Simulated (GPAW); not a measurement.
MgBr2:

```
Br Mg
1.0
     3.81000    0.00000    0.00000
    -1.90500    3.29956    0.00000
     0.00000    0.00000    6.26000
Br Mg
2 1
Direct
  0.66667 0.33333 0.75000
  0.33333 0.66667 0.25000
  0.00000 0.00000 0.00000
```

| Property | Result |
| --- | --- |
| Program | GPAW 26.7.0 |
| Task | single point |
| Functional | PBE |
| Potentials or basis | GPAW PAW data sets (gpaw-data 1.2.1) |
| Cutoff | 800 eV |
| Basis | pw |
| k mesh | 8 × 8 × 5 |
| Occupations | fermi-dirac, width 0.05 eV |
| Spin | no spin polarisation |

On this cell: pressure 0.8 GPa; largest force 0.349 eV/Å; band gap on the k mesh 4.28 eV, direct.

The same run follows on a disturbed copy (atoms moved at random, drawn with an rms of 0.05 Å):

```
Br Mg
1.0
     3.81000    0.00000    0.00000
    -1.90500    3.29956    0.00000
     0.00000    0.00000    6.26000
Br Mg
2 1
Direct
  0.65492 0.32592 0.75235
  0.32416 0.66408 0.25718
  0.00177 0.00699 0.99622
```

Question: What changes?

Answer: The energy moves by +8.2 meV/atom; pressure 0.6 GPa; largest force 0.615 eV/Å; band gap on the k mesh 4.18 eV, direct.

Forces on the atoms (eV/Å):
```
Br   0.045  0.079  0.254
Br   0.021  0.026 -0.614
Mg  -0.066 -0.105  0.360
```

Stress tensor (GPa, compression positive):
```
 1.08  0.04 -0.07
 0.04  0.97 -0.14
-0.07 -0.14 -0.39
```

Run times: of two timed runs behind this (PBE single point; inputs of 3 atoms), the shorter took 46 s of wall time and the longer 2.9 min, on one thread of Arm Neoverse V2. The hosts were shared, so the times are rough.
